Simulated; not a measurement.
# PO: from a guess to a relaxed structure, part 4 of 4

The task: take a trial cell of PO to zero force and stress.

DFT PBE, scalar-relativistic, plane waves, PAW.

### Step 9. Relaxing again on a mesh for the new cell

File input.yaml:

```yaml
crystal:
  lattice:
    - [2.6931995252, 0.7372568265, 0.0]
    - [-0.6874394691, 2.5102502268, 0.0]
    - [0.0, 0.0, 25.8770307038]
  atoms:
    - { symbol: P, position: [0.82737326, 0.911240745, 0.310514769] }
    - { symbol: O, position: [0.82737326, 0.411240745, 0.2691498831] }
  periodic: [true, true, false]
basis:
  ecutwfc: 420
kpoints:
  mp_grid: { grid: [20, 22, 1] }
hamiltonian:
  xc: pbe
scf:
  occupations: { method: gaussian, width: 0.1 }
output:
  forces: true
  stress: true
  eigenvalues: true
relax:
  adjacent_minimum: "off"
  f_tol: 0.01
  max_steps: 80
  cell: { stress_2d_tol: 0.02 }
```

The run is started by

```bash
dft run input.yaml --threads 1 --pin off --max-ram 2048MiB --backend cpu --events-out ev --progress --plain --runs-dir out
```

The log of the run:

```text
Warning: RAYON_NUM_THREADS=1 ignored (pool sized by the plan → 1); use --threads N
Engine: dft, aarch64-unknown-linux-gnu
Pseudopotentials: kind: paw
Pseudopotential: P, paw, valence charge 5, recommended cutoff 420 eV (normal), P.paw
Pseudopotential: O, paw, valence charge 6, recommended cutoff 420 eV (normal), O.paw
Functional definition: PBE
  parameter kappa = 0.804
  parameter beta = 0.06672455060314922
  exchange = pbe_x(kappa = kappa, mu = beta*pi^2/3)
  correlation = pbe_c(beta = beta)
Crystal: 2 atoms, lattice volume = 188.059 Å³
Basis set: ecut = 420 eV, 3731 PW (Γ), exchange–correlation on 40×36×360 points (8 copies of the dense FFT grid, shifted against one another)
Bands: 10, of which v1, the nominal top of the filled ones, is band 6 counted from 1 (5 counted from 0)
Symmetry: 2 space group operations
Space group: P2 (ITA 3), of the structure as read, at distance tolerance 5.7e-5 Å
k-points: 222 of 440
Non-local potential: P, projectors of the file, l = 0: 2, l = 1: 2, l = 2: 2
Non-local potential: O, projectors of the file, l = 0: 2, l = 1: 2, l = 2: 1
PAW form: soft (Blöchl's): semilocal exchange-correlation on the pseudo side does not see the compensation charge
PAW one-centre angular grid: P, 110 points (default); XC on 64 Gauss nodes
PAW one-centre angular grid: O, 110 points (default); XC on 64 Gauss nodes
Initial density: superposition of atomic densities (neutral atoms: chi_scale 0, normalization atom), corrected by the library's trained network
Initial wavefunctions: pseudopotential atomic-orbital guess
Functional: x = pbe(κ = 0.804, μ = 0.2195149727645171), c = pbe(β = 0.06672455060314922)
SCF iter   1: F=—  HF=-1322.233867 eV  |F-HF|=—  |Δ(HF+E_count)|=         —  Δρ=3.09e-3  dr2=4.60e-2  ethr=1.77e-3  ⟨swp⟩=11.0  Hψ=25427  notcnv=0
preconditioner: auto → LDOS  [metal: Δε(μ)=0.021 eV  Ē_g=11.655 eV  σ=0.100 eV  W_gap=0.12  n_scr=14 (ndim 8)  ℏωp=8.1 eV  f_vac=0.803  D(μ)=0.63/eV (n_scr^D=6)  β→1.0]
SCF iter   2: F=—  HF=-1322.225259 eV  |F-HF|=—  |Δ(HF+E_count)|=   8.61e-3  Δρ=1.55e-3  dr2=7.36e-3  ethr=4.18e-4  ⟨swp⟩=3.6  Hψ=6204  notcnv=0  defer=65
SCF iter   3: F=—  HF=-1322.224182 eV  |F-HF|=—  |Δ(HF+E_count)|=   1.08e-3  Δρ=3.42e-4  dr2=3.35e-4  ethr=6.69e-5  ⟨swp⟩=3.5  Hψ=4997  notcnv=0  defer=65
SCF iter   4: F=—  HF=-1322.224227 eV  |F-HF|=—  |Δ(HF+E_count)|=   4.51e-5  Δρ=8.59e-5  dr2=1.53e-5  ethr=3.04e-6  ⟨swp⟩=2.7  Hψ=4192  notcnv=0  defer=65
SCF iter   5: F=—  HF=-1322.224340 eV  |F-HF|=—  |Δ(HF+E_count)|=   1.13e-4  Δρ=3.07e-5  dr2=1.21e-6  ethr=1.39e-7  ⟨swp⟩=3.1  Hψ=4379  notcnv=0  defer=65
SCF iter   6: F=—  HF=-1322.224342 eV  |F-HF|=—  |Δ(HF+E_count)|=   2.03e-6  Δρ=8.27e-6  dr2=1.14e-7  ethr=9.09e-10  ⟨swp⟩=15.2  Hψ=18524  notcnv=0
iter 7 did not close the SCF: its close was put off until two iterations running show no level that it waits for move by more than its bar (scf_convergence_deferred on its scf_iter line)
SCF iter   7: F=-1322.224342 eV  HF=-1322.224342 eV  |F-HF|=5.37e-8  |Δ(HF+E_count)|=   1.94e-7  Δρ=1.46e-6  dr2=5.12e-9  ethr=9.09e-10  ⟨swp⟩=9.1  Hψ=12841  notcnv=0
SCF iter   8: F=-1322.224342 eV  HF=-1322.224342 eV  |F-HF|=9.38e-9  |Δ(HF+E_count)|=   4.63e-8  Δρ=3.48e-7  dr2=3.29e-10  ethr=4.65e-11  ⟨swp⟩=4.7  Hψ=10529  notcnv=0
SCF 1 converged in 8 iterations: F = -1322.224342 eV  dr2 = 3.29e-10
relax step   1: F+E_penalty+E_count = -1322.22434214 eV  Δ(F+E_penalty+E_count) = +0.000e0 eV  max|allowed force component| = 1.676e-3 eV/Å  Δτ_max = 0.0000 Å  P = -0.008 N/m  Ω = 188.059 Å³  fix = [c, alpha, beta]  reactions: c +0.000 N/m  (8 SCF iters, dr2 threshold 1.00e-7 eV, accepted)
Initial density: handed on by an earlier stage of this run
Initial wavefunctions: pseudopotential atomic-orbital guess (no wavefunctions were taken with the density)
iter 1 solved again at ethr=2.55e-6 eV; its pass at ethr=3.10e-3 eV (dr2=2.80e-4 eV) is discarded
SCF iter   1: F=—  HF=-1322.224239 eV  |F-HF|=—  |Δ(HF+E_count)|=         —  Δρ=2.68e-6  dr2=1.09e-8  ethr=2.55e-6  ⟨swp⟩=4.5  Hψ=32584  notcnv=0
eigensolver tolerance schedule: the retry pair's looser diagonalisation over-reported the residual by 25829.69 of it (diagonalisation noise at an unbounded share of the residual, at the tolerance the schedule requests for it); recorded, not acted on — ethr = c·dr2/N_el stays at c = 1.0e-1
preconditioner: auto → LDOS  [metal: Δε(μ)=0.005 eV  Ē_g=11.754 eV  σ=0.100 eV  W_gap=0.03  n_scr=14 (ndim 8)  ℏωp=8.1 eV  f_vac=0.808  D(μ)=0.66/eV (n_scr^D=6)  β→1.0]
SCF iter   2: F=—  HF=-1322.224342 eV  |F-HF|=—  |Δ(HF+E_count)|=   1.03e-4  Δρ=3.60e-6  dr2=1.93e-8  ethr=9.87e-11  ⟨swp⟩=6.1  Hψ=7481  notcnv=0
SCF iter   3: F=—  HF=-1322.224342 eV  |F-HF|=—  |Δ(HF+E_count)|=   3.38e-8  Δρ=1.42e-6  dr2=3.33e-9  ethr=9.87e-11  ⟨swp⟩=2.6  Hψ=3570  notcnv=0
SCF iter   4: F=—  HF=-1322.224342 eV  |F-HF|=—  |Δ(HF+E_count)|=   1.04e-9  Δρ=1.07e-6  dr2=1.87e-9  ethr=3.03e-11  ⟨swp⟩=1.4  Hψ=2433  notcnv=0
SCF iter   5: F=—  HF=-1322.224342 eV  |F-HF|=—  |Δ(HF+E_count)|=  7.77e-10  Δρ=2.68e-7  dr2=1.21e-10  ethr=1.70e-11  ⟨swp⟩=2.8  Hψ=4068  notcnv=0
SCF iter   6: F=—  HF=-1322.224342 eV  |F-HF|=—  |Δ(HF+E_count)|=  2.08e-10  Δρ=2.30e-7  dr2=8.15e-11  ethr=1.10e-12  ⟨swp⟩=3.0  Hψ=4153  notcnv=0
SCF iter   7: F=—  HF=-1322.224342 eV  |F-HF|=—  |Δ(HF+E_count)|=  2.98e-11  Δρ=1.20e-7  dr2=2.34e-11  ethr=1.00e-12  ⟨swp⟩=1.7  Hψ=2668  notcnv=0
SCF iter   8: F=—  HF=-1322.224342 eV  |F-HF|=—  |Δ(HF+E_count)|=  1.30e-11  Δρ=7.21e-8  dr2=8.44e-12  ethr=1.00e-12  ⟨swp⟩=1.0  Hψ=2234  notcnv=0
SCF iter   9: F=-1322.224342 eV  HF=-1322.224342 eV  |F-HF|=2.50e-12  |Δ(HF+E_count)|=  3.41e-12  Δρ=2.33e-8  dr2=7.44e-13  ethr=1.00e-12  ⟨swp⟩=9.1  Hψ=15637  notcnv=0
SCF 2 converged in 9 iterations: F = -1322.224342 eV  dr2 = 7.44e-13
relax step   2: F+E_penalty+E_count = -1322.22434214 eV  Δ(F+E_penalty+E_count) = -1.726e-10 eV  max|allowed force component| = 1.672e-3 eV/Å  Δτ_max = 0.0000 Å  P = -0.008 N/m  Ω = 188.059 Å³  fix = [c, alpha, beta]  reactions: c +0.000 N/m  stress off target by 9.89e-3 N/m on what of the cell is left free  SCF on the basis re-selected at this cell (its energy is not comparable with the rows above)  (9 SCF iters)
basis re-selected at this cell: Δ(F+E_penalty+E_count) = -1.726e-10 eV, ΔP = +0.000 N/m vs the last step (what re-selecting the basis moved, of the pressure what is left beyond the Pulay correction that the steps carried, after the strain that the cell walked since its last selection, with what the two solves' SCF thresholds leave and, on support functions, any second-order correction that the steps lacked; it is no measure of the basis error at this ecutwfc). This SCF's stress stands 9.89e-3 N/m from its target on what of the cell is left free (relax.cell.stress_2d_tol is 2.00e-2 N/m) and its largest allowed force component is 1.67e-3 eV/Å (relax.f_tol is 1.00e-2 eV/Å): within both
SCF converged after 9 iterations
Free energy (F): -1322.224342 eV
Harris-Foulkes:  -1322.224342 eV  (|F-HF|=2.50e-12)
Internal energy: -1322.221057 eV  (E = F + TS)
E sigma→0 (E₀):  -1322.222700 eV
Entropy (-TS):   -0.003285 eV (-1.642 meV/atom)
Fermi energy:    -4.401153 eV
--- Per-component energies (eV) ---
  E_band       = -155.966767
  E_kinetic    = 246.077529
  E_local      = -8955.741761  (includes V_loc(G=0)·N_el)
  E_nonlocal   = 81.145886
  E_hartree    = 4334.730703
  E_xc         = -134.469552
  E_vxc        = -153.859100  (∫ρ·V_xc dr)
  E_paw        = -727.172274  (= ΣΔE_a)
  E_vpaw       = -43.053169  (= ΣTr[D̂ρ^β])
  E_aug_tail   = 0.002435  (compensation charges beyond the density's cutoff)
  E_ewald      = 3833.205978
  E_smearing   = -0.003285  (= −TS)
  E_closure    = -0.000000  (closes the sum)
  Σ components = -1322.224342   (vs F -1322.224342, Δ=0.00e0)
--- Forces (eV/Å), atoms counted from 1 ---
  atom   1  P     -0.00000000     0.00000000    -0.00167195
  atom   2  O      0.00000000    -0.00000000     0.00167142
  max |Σ_I F_I| component: 5.35e-7 eV/Å
--- 2D stress c σ (N/m, compression-positive) ---
       -0.009894       0.000010       0.000000
        0.000011      -0.005123       0.000000
        0.000000       0.000000       0.000000
  P = ½ c Tr σ = -0.0075 N/m
--- Band table (eV; the first three rows and the last of 222) ---
  k-point 0: bands = ["-27.9837", "-15.7235", "-11.6940", "-9.6294", "-9.4734", "-4.3635", "-0.9087 (-0.9177°)", "-0.2392", "-0.0005", "0.3437"]
  k-point 1: bands = ["-27.9587", "-15.7097", "-11.8567", "-9.6098", "-9.4431", "-4.2335", "-0.8567 (-0.8660°)", "-0.2364", "0.0479", "0.3665"]
  k-point 2: bands = ["-27.8848", "-15.6771", "-12.2761", "-9.5522", "-9.3737", "-3.8879", "-0.7016 (-0.7119°)", "-0.2298", "0.1925", "0.3815"]
  k-point 221: bands = ["-26.0144", "-17.1055", "-11.6352", "-10.6685", "-8.1646", "-7.7628", "-2.5799", "0.7032", "2.7245", "3.1108"]
  ° read free of the cell's end (the report's vacuum.weakly_bound_levels)
--- Relaxed structure (1 steps of the walk, 1 accepted, 1 SCFs on fresh bases) ---
  F+E_penalty+E_count = -1322.22434214 eV   max|allowed force component| = 1.672e-3 eV/Å   (the final SCF, on the basis selected at the relaxed cell)
  cell:  # Å, volume = 188.0594 Å³
    - [2.6931995252, 0.7372568265, 0.0]
    - [-0.6874394691, 2.5102502268, 0.0]
    - [0.0, 0.0, 25.8770307038]
  atoms:
    - { symbol: P, position: [0.8273732599999999, 0.9112407450000002, 0.310514769] }
    - { symbol: O, position: [0.82737326, 0.4112407450000001, 0.2691498831] }
```

Wall time 4.6 min (1 thread of Arm Neoverse N1, shared host); peak memory 0.93 GiB.

Relaxation path:

```
step  energy from step 1 (eV/cell)  largest force component (eV/Å)  area (Å²)
   1                        0.0000                          0.0017      7.267
   2                        0.0000                          0.0017      7.267
```

Step 1 is the start. The plane-wave basis is chosen anew at step 2, where the geometry repeats and the energy can jump.

```
                                               before          after
                                 a (Å)          2.792          2.792
                                 b (Å)          2.603          2.603
                                 γ (°)           90.0           90.0
                        area (Å²/atom)           3.63           3.63
thickness between outermost nuclei (Å)           1.07           1.07
                 shortest distance (Å)          1.685          1.685
                           layer group  pmm2 (No. 23)  pmm2 (No. 23)
```

### Step 10. Outcome

This closing draws on all 4 parts. Changes of volume or cell count from the first structure of part 1.

```
                                                                       quantity                                value
                                         symmetry at the end (tolerance 0.05 Å)            layer group pmm2 (No. 23)
                                                                   relaxed cell  a = 2.792 Å, b = 2.603 Å, γ = 90.0°
                                                                           area                         3.63 Å²/atom
                                             thickness between outermost nuclei                               1.07 Å
energy over the elements (uncorrected; H, N, O, F and Cl as molecules), black P                        -0.79 eV/atom
                                                                gap on the mesh                         none (metal)
```

The symmetry goes from layer group p1 (No. 1) to layer group pmm2 (No. 23), and the area per atom grows by 6.9 % from the first guess. A negative formation energy is needed for stability but isn't enough; other structures and compounds were not set against it here. No finished test with a distortion of lower symmetry is shown, so the end may be a saddle point. Some metallic runs here have no spin polarisation while others do, so their energies compare only roughly. Other magnetic orders were not searched. 
